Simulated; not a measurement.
## InAg under changes of volume

One of the cells (20.797 Å³/atom); the others are scaled copies at fixed shape and fractional positions:

```
In Ag
1.0
     3.46479    0.00000    0.00000
     0.00000    3.46479    0.00000
     0.00000    0.00000    3.46479
In Ag
1 1
Cartesian
  1.7324 1.7324 1.7324
  0.0000 0.0000 0.0000
```

The cell comes from a database or a generator and needn't be the stable form of this composition.

* Program: an electronic-structure code
* Functional: PBE0
* Potentials or basis: built-in PAW
* Cutoff: 420 eV (not typed: the program's choice for these potentials)
* k mesh: 6 × 6 × 6
* Occupations: fermi-dirac, width 0.05 eV
* Spin: no spin polarisation

```tsv
volume (Å³/atom)	energy over the lowest point (meV/atom)	pressure (GPa)
19.549	21.19	5.1
19.965	10.47	3.2
20.381	8.17	3.0
20.797	?	?
21.213	0.00	0.2
21.629	1.13	-1.0
22.045	5.17	-2.1
```

What does the run at 20.797 Å³/atom give?

Energy over the lowest point 2.17 meV/atom; pressure 1.5 GPa.

The energies don't lie on one smooth curve, so no fit is given. 

Energies are extrapolated to zero smearing.

Caveats: the PAW data sets come from PBE, with cores solved anew for the run's functional, which leaves a small shift of forces and pressure; the thresholds are loose for stress.

Cost: 7 timed runs behind this (PBE0 single point; inputs of 2 atoms) took 21 to 33 s of wall time each (median 24 s), on one NVIDIA H100 GPU, with 2 threads of AMD EPYC 7R13 (Zen 3). The hosts were shared, so the times are rough. The program was a development build.
